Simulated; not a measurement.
# IrRh3 (I4/mmm): equation of state

Aim: energy against volume of IrRh3 in PBEsol, for its equilibrium volume and stiffness.

All numbers are computed with an electronic-structure code; they aren't measurements. Logs are shortened: lines on timing, memory, paths and dates and some standing lists are left out, and cuts for length are marked.

## Step 1: Starting point

The structure is tetragonal, space group I4/mmm (No. 139). Conventional cell: a = 3.814 Å, b = 3.814 Å, c = 7.639 Å, α = 90.00°, β = 90.00°, γ = 90.00°. Around Ir (site symmetry 4/mmm) lie 12 Rh at 2.70 Å. Around Rh (site symmetry 4/mmm) lie 4 Ir at 2.70 Å and 8 Rh at 2.70 Å. Rh (site symmetry -4m2) is surrounded by 8 Rh at 2.70 Å and 4 Ir at 2.70 Å.

The cell comes from a database or a generator and needn't be the stable form of this composition.

## Step 2: Equation of state, PBEsol

Potentials or basis: all-electron LAPW, scalar-relativistic.

This step only gathers the single runs of the series.

What came out:

```
Equilibrium volume                        : 13.62 Å³/atom
Bulk modulus at fixed shape and positions : 319 GPa
Pressure derivative of the bulk modulus   : 5.1
```

Energy against volume, from the lowest point:
| volume (Å³/atom) | energy (meV/atom) |
| --- | --- |
| 13.054 | 25.74 |
| 13.331 | 6.44 |
| 13.609 | 0.00 |
| 13.887 | 4.92 |
| 14.165 | 19.88 |
| 14.442 | 43.69 |
| 14.720 | 75.29 |

Caveat: the cell was scaled at fixed shape and fractional positions, which overstates the stiffness of a crystal with free parameters, most of all of layers and chains.

Time and hardware: the PBEsol equation of state behind this (4 atoms in its input) took 12 min on 2 threads of Arm Neoverse V1. The host was shared, and the program was a development build.
